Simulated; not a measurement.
# Li3Pb: a listed cell, distorted in several ways, part 2 of 2

How do energy, forces, pressure and gap of Li3Pb change under moves of single atoms, further strains and shifts, distortions that keep the symmetry, other functionals? Each case is one self-consistent run.

DFT PBE, scalar-relativistic, plane waves, PAW. The steps go on from the part before.

### 5 Changing settings: chi_scale 0.0, dr2_threshold 1.0e-06, ecutwfc left out

File input.yaml:

```yaml
crystal:
  lattice:
    - [0.0, 3.3435, 3.3435]
    - [3.3435, 0.0, 3.3435]
    - [3.3435, 3.3435, 0.0]
  atoms:
    - { symbol: Li, position: [0.5336473755, 0.5336473755, 0.4663526245] }
    - { symbol: Li, position: [0.25, 0.25, 0.25] }
    - { symbol: Li, position: [0.75, 0.75, 0.75] }
    - { symbol: Pb, position: [0.0, 0.0, 0.0] }
kpoints:
  mp_grid: { grid: [10, 10, 10] }
hamiltonian:
  xc: pbe
scf:
  occupations: { method: gaussian, width: 0.1 }
  initial_density: { chi_scale: 0.0 }
  convergence: { dr2_threshold: 1.0e-06 }
output:
  forces: true
  eigenvalues: true
  stress: true
```

On the command line:

```console
$ dft run input.yaml --threads 1 --pin off --max-ram 1331MiB --backend cpu --events-out ev --progress --plain --runs-dir out
```

The program printed, shortened:

```text
Warning: scf.convergence.dr2_threshold = 1e-6 eV is looser than this run's default, which is 1e-7 eV or tighter. The error in the forces grows as the threshold's square root, so leave the key out unless less accurate forces are enough
Warning: output.stress: scf.convergence.dr2_threshold = 1e-6 eV is looser than the 4e-10 eV advised for a printed stress (1e-10 eV for each atom of the cell: 4). What an SCF threshold leaves in a stress goes as its square root, and in the free energy as the threshold itself, and one [...]
Warning: RAYON_NUM_THREADS=1 ignored (pool sized by the plan → 1); use --threads N
[...]
Pseudopotentials: kind: paw
Pseudopotential: Li, paw, valence charge 3, recommended cutoff 420 eV (normal), Li.paw
Pseudopotential: Pb, paw, valence charge 14, recommended cutoff 420 eV (normal), Pb.paw
Functional definition: PBE
[...]
Crystal: 4 atoms, lattice volume = 74.754 Å³
Basis set: ecut = 420 eV, 1459 PW (Γ), exchange–correlation on 64×64×64 points (8 copies of the dense FFT grid, shifted against one another)
Bands: 16, of which v1, the nominal top of the filled ones, is band 12 counted from 1 (11 counted from 0)
[...]
k-points: 102 of 1000 (time reversal used)
[...]
SCF iter   1: F=—  HF=-12521.862110 eV  |F-HF|=—  |Δ(HF+E_count)|=         —  Δρ=1.54e-2  dr2=2.24e-1  ethr=3.10e-3  ⟨swp⟩=6.0  Hψ=8172  notcnv=0
[...]
SCF iter   7: F=-12521.753155 eV  HF=-12521.753155 eV  |F-HF|=2.17e-7  |Δ(HF+E_count)|=   8.84e-7  Δρ=1.50e-5  dr2=3.86e-7  ethr=4.35e-9  ⟨swp⟩=7.6  Hψ=7628  notcnv=0
[...]
SCF converged after 7 iterations
Free energy (F): -12521.753155 eV
[...]
E sigma→0 (E₀):  -12521.749811 eV
Entropy (-TS):   -0.006687 eV (-1.672 meV/atom)
Fermi energy:    5.358773 eV
[...]
--- Forces (eV/Å), atoms counted from 1 ---
  atom   1  Li     0.00000000     0.00000000    -0.35147596
  atom   2  Li     0.00000000     0.00000000     0.14028348
  atom   3  Li    -0.00000000     0.00000000     0.14028348
  atom   4  Pb     0.00000000     0.00000000     0.07089790
[...]
--- Stress (GPa, compression-positive) ---
        0.236477       0.000000       0.000000
        0.000000       0.236477      -0.000000
        0.000000       0.000000       0.396374
  P = ⅓ Tr σ = 0.2898 GPa (2.898 kbar)
--- Band table (eV; the first three rows and the last of 102) ---
  k-point 0: bands = ["-41.0930", "-40.6246", "-40.6182", "-10.8678", "-10.8672", "-10.8672", "-10.8298", "-10.8289", "-3.4293", "6.6548", "6.6989", "6.6989", "7.7164", "8.7942", "8.7942", "8.8946"]
[...]
```

Run time: 18 s. Hardware: 1 thread of an Arm CPU, shared host; peak memory 0.4 GiB.

```csv
run,ending,energy change,pressure (GPa),gap (eV),force (eV/Å),cycles,time
step 4,converged,0,0.3,0.00,0.35,6,14 s
variant,converged,0.0 meV/atom,0.3,0.00,0.35,7,18 s
```

With the changed start and convergence setting the energy agrees within 0.5 meV/atom. Cost: 7 SCF cycles against 6.

### 6 Forces of step 4

Sizes of the forces (eV/Å): Li1 0.35, Li2 0.14, Li3 0.14, Pb4 0.07.

### 7 Another functional, on a distorted cell: LDA

The change: strain xx, yy, zz, yz, xz, xy = -3.9, -3.9, -3.9, +0.0, +0.0, +0.0 %.

File input.yaml:

```yaml
crystal:
  lattice:
    - [0.0, 3.21303663, 3.21303663]
    - [3.21303663, 0.0, 3.21303663]
    - [3.21303663, 3.21303663, 0.0]
  atoms:
    - { symbol: Li, position: [0.5, 0.5, 0.5] }
    - { symbol: Li, position: [0.25, 0.25, 0.25] }
    - { symbol: Li, position: [0.75, 0.75, 0.75] }
    - { symbol: Pb, position: [0.0, 0.0, 0.0] }
basis:
  ecutwfc: 420
kpoints:
  mp_grid: { grid: [12, 12, 12] }
hamiltonian:
  xc: lda
scf:
  occupations: { method: gaussian, width: 0.1 }
output:
  forces: true
  stress: true
  eigenvalues: true
  populations: true
```

On the command line:

```console
$ dft run input.yaml --threads 1 --pin off --max-ram 1331MiB --backend cpu --events-out ev --progress --plain --runs-dir out
```

The program printed, shortened:

```text
Warning: RAYON_NUM_THREADS=1 ignored (pool sized by the plan → 1); use --threads N
[...]
[... 3 set-up lines as earlier in the session ...]
Functional definition: SPW92
[...]
Crystal: 4 atoms, lattice volume = 66.340 Å³
Basis set: ecut = 420 eV, 1291 PW (Γ)
Bands: 16, of which v1, the nominal top of the filled ones, is band 12 counted from 1 (11 counted from 0)
Symmetry: 48 space group operations
Space group: Fm-3m (ITA 225), of the structure as read, at distance tolerance 4.0e-5 Å
k-points: 72 of 1728
[...]
SCF iter   1: F=—  HF=-12208.868590 eV  |F-HF|=—  |Δ(HF+E_count)|=         —  Δρ=5.60e-3  dr2=9.23e-3  ethr=1.77e-3  ⟨swp⟩=5.7  Hψ=5606  notcnv=0
[...]
E sigma→0 (E₀):  -12208.848892 eV
Entropy (-TS):   -0.008262 eV (-2.065 meV/atom)
Fermi energy:    6.146714 eV
[...]
--- Forces (eV/Å), atoms counted from 1 ---
  atom   1  Li     0.00000000    -0.00000000     0.00000000
  atom   2  Li     0.00000000     0.00000000     0.00000000
  atom   3  Li     0.00000000    -0.00000000     0.00000000
  atom   4  Pb    -0.00000000     0.00000000     0.00000000
[...]
--- Stress (GPa, compression-positive) ---
        0.940161       0.000000      -0.000000
       -0.000000       0.940161      -0.000000
        0.000000       0.000000       0.940161
  P = ⅓ Tr σ = 0.9402 GPa (9.402 kbar)
--- Band table (eV; the first three rows and the last of 72) ---
  k-point 0: bands = ["-39.1772", "-38.7000", "-38.6882", "-10.0812", "-10.0812", "-10.0812", "-10.0284", "-10.0284", "-3.0435", "7.5856", "7.5856", "7.5856", "9.3739", "9.8599", "9.8599", "9.8599"]
[...]
--- Löwdin populations: 4 sites ---
  site symbol       q [e]
     0     Li      2.4122
     1     Li      2.3917
     2     Li      2.3917
     3     Pb     15.5357
  spilling = 0.011678 (of n_electrons = 23.000000)
```

Wall time 6.6 s (1 thread of an Arm CPU, shared host); peak memory 0.34 GiB.

Site by site:

```csv
atom,Löwdin electrons
Li1,2.41
Li2,2.39
Li3,2.39
Pb4,15.54
```

The Löwdin counts miss 0.27 of the 23 electrons, which the atomic orbitals do not span, so they are no charges.

### 8 A distortion that keeps the symmetry

Against the listed cell: strain xx, yy, zz, yz, xz, xy = -2.5, -2.5, -2.5, +0.0, +0.0, +0.0 %.

Changes to input.yaml since step 7:

```diff
@@ -2,5 +2,5 @@
   lattice:
-    - [0.0, 3.21303663, 3.21303663]
-    - [3.21303663, 0.0, 3.21303663]
-    - [3.21303663, 3.21303663, 0.0]
+    - [0.0, 3.25931067, 3.25931067]
+    - [3.25931067, 0.0, 3.25931067]
+    - [3.25931067, 3.25931067, 0.0]
   atoms:
@@ -15,3 +15,3 @@
 hamiltonian:
-  xc: lda
+  xc: pbe
 scf:
```

On the command line:

```console
$ dft run input.yaml --threads 1 --pin off --max-ram 1331MiB --backend cpu --events-out ev --progress --plain --runs-dir out
```

The program printed, shortened:

```text
Warning: RAYON_NUM_THREADS=1 ignored (pool sized by the plan → 1); use --threads N
[...]
[... 4 set-up lines as earlier in the session ...]
[...]
Crystal: 4 atoms, lattice volume = 69.248 Å³
Basis set: ecut = 420 eV, 1363 PW (Γ), exchange–correlation on 64×64×64 points (8 copies of the dense FFT grid, shifted against one another)
Bands: 16, of which v1, the nominal top of the filled ones, is band 12 counted from 1 (11 counted from 0)
[... 1 set-up line as earlier in the session ...]
Space group: Fm-3m (ITA 225), of the structure as read, at distance tolerance 4.1e-5 Å
k-points: 72 of 1728
[...]
SCF iter   1: F=—  HF=-12521.746575 eV  |F-HF|=—  |Δ(HF+E_count)|=         —  Δρ=9.80e-4  dr2=7.66e-4  ethr=1.77e-3  ⟨swp⟩=5.8  Hψ=5831  notcnv=0
[...]
E sigma→0 (E₀):  -12521.740986 eV
Entropy (-TS):   -0.008470 eV (-2.117 meV/atom)
Fermi energy:    6.031426 eV
[...]
--- Forces (eV/Å), atoms counted from 1 ---
  atom   1  Li     0.00000000     0.00000000     0.00000000
  atom   2  Li     0.00000000     0.00000000     0.00000000
  atom   3  Li    -0.00000000     0.00000000     0.00000000
  atom   4  Pb    -0.00000000     0.00000000    -0.00000000
[...]
--- Stress (GPa, compression-positive) ---
        2.478869      -0.000000       0.000000
       -0.000000       2.478869      -0.000000
        0.000000       0.000000       2.478869
  P = ⅓ Tr σ = 2.4789 GPa (24.789 kbar)
--- Band table (eV; the first three rows and the last of 72) ---
  k-point 0: bands = ["-40.3206", "-39.8623", "-39.8534", "-10.2579", "-10.2579", "-10.2579", "-10.2109", "-10.2109", "-2.9999", "7.4305", "7.4305", "7.4305", "8.9101", "9.6516", "9.6516", "9.6516"]
[...]
--- Löwdin populations: 4 sites ---
  site symbol       q [e]
     0     Li      2.4295
     1     Li      2.4081
     2     Li      2.4081
     3     Pb     15.4846
  spilling = 0.011728 (of n_electrons = 23.000000)
```

Wall time 7.4 s (1 thread of an Arm CPU, shared host); peak memory 0.35 GiB.

Site by site:

```csv
atom,Löwdin electrons
Li1,2.43
Li2,2.41
Li3,2.41
Pb4,15.48
```

The Löwdin counts miss 0.27 of the 23 electrons, which the atomic orbitals do not span, so they are no charges.

### 9 A change within the space group

The change: strain xx, yy, zz, yz, xz, xy = -3.2, -3.2, -3.2, +0.0, +0.0, +0.0 %.

Changes to input.yaml since step 8:

```diff
@@ -2,5 +2,5 @@
   lattice:
-    - [0.0, 3.25931067, 3.25931067]
-    - [3.25931067, 0.0, 3.25931067]
-    - [3.25931067, 3.25931067, 0.0]
+    - [0.0, 3.23557182, 3.23557182]
+    - [3.23557182, 0.0, 3.23557182]
+    - [3.23557182, 3.23557182, 0.0]
   atoms:
@@ -22,2 +22 @@
   eigenvalues: true
-  populations: true
```

On the command line:

```console
$ dft run input.yaml --threads 1 --pin off --max-ram 1331MiB --backend cpu --events-out ev --progress --plain --runs-dir out
```

The program printed, shortened:

```text
Warning: RAYON_NUM_THREADS=1 ignored (pool sized by the plan → 1); use --threads N
[...]
[... 4 set-up lines as earlier in the session ...]
[...]
Crystal: 4 atoms, lattice volume = 67.746 Å³
Basis set: ecut = 420 eV, 1363 PW (Γ), exchange–correlation on 64×64×64 points (8 copies of the dense FFT grid, shifted against one another)
Bands: 16, of which v1, the nominal top of the filled ones, is band 12 counted from 1 (11 counted from 0)
[... 2 set-up lines as earlier in the session ...]
k-points: 72 of 1728
[...]
SCF iter   1: F=—  HF=-12521.719730 eV  |F-HF|=—  |Δ(HF+E_count)|=         —  Δρ=1.03e-3  dr2=8.89e-4  ethr=1.77e-3  ⟨swp⟩=5.8  Hψ=5845  notcnv=0
[...]
SCF iter   7: F=-12521.718318 eV  HF=-12521.718318 eV  |F-HF|=1.07e-8  |Δ(HF+E_count)|=   6.81e-8  Δρ=2.52e-6  dr2=1.09e-8  ethr=4.35e-10  ⟨swp⟩=5.7  Hψ=3983  notcnv=0
[...]
SCF converged after 7 iterations
Free energy (F): -12521.718318 eV
[...]
E sigma→0 (E₀):  -12521.714144 eV
Entropy (-TS):   -0.008348 eV (-2.087 meV/atom)
Fermi energy:    6.224731 eV
[...]
--- Forces (eV/Å), atoms counted from 1 ---
  atom   1  Li     0.00000000    -0.00000000     0.00000000
  atom   2  Li     0.00000000    -0.00000000     0.00000000
  atom   3  Li     0.00000000    -0.00000000     0.00000000
  atom   4  Pb    -0.00000000     0.00000000     0.00000000
[...]
--- Stress (GPa, compression-positive) ---
        3.273350       0.000000       0.000000
        0.000000       3.273350       0.000000
       -0.000000      -0.000000       3.273350
  P = ⅓ Tr σ = 3.2733 GPa (32.733 kbar)
--- Band table (eV; the first three rows and the last of 72) ---
  k-point 0: bands = ["-40.0924", "-39.6395", "-39.6298", "-10.0777", "-10.0777", "-10.0777", "-10.0281", "-10.0281", "-2.8723", "7.6539", "7.6539", "7.6539", "9.2717", "9.8813", "9.8813", "9.8813"]
[...]
```

Wall time 5.1 s (1 thread of an Arm CPU, shared host); peak memory 0.36 GiB.

### 10 All points side by side

The summary covers parts 1 to 2.

| step | case | energy (meV/atom) | pressure (GPa) | largest force (eV/Å) | gap on the mesh (eV) |
| --- | --- | --- | --- | --- | --- |
| 2 | a distortion of lower symmetry | +0.0 | 4.3 | 1.18 | 0.00 |
| 4 | one atom moved | -147.2* | 0.3 | 0.35 | 0.00 |
| 7 | another functional, on a distorted cell: LDA | n/a | 0.9 | 0.00 | 0.00 |
| 8 | a distortion that keeps the symmetry | -145.0* | 2.5 | 0.00 | 0.00 |
| 9 | a change within the space group | -138.3* | 3.3 | 0.00 | 0.00 |

Energies are counted from step 2, with the smearing taken to zero; a star marks another k mesh, which can shift energies by itself, so starred rows don't rank against the others. Other atoms or functionals have another zero of energy (n/a). A gap of 0.00 means none on the mesh at this level.

In words: Among the distorted cells of the listed formula and level the largest force, 1.18 eV/Å, acts on Li3 in step 2. The distorted cells of the listed formula and level show no gap on the mesh. The runs treat Pb without spin-orbit coupling.
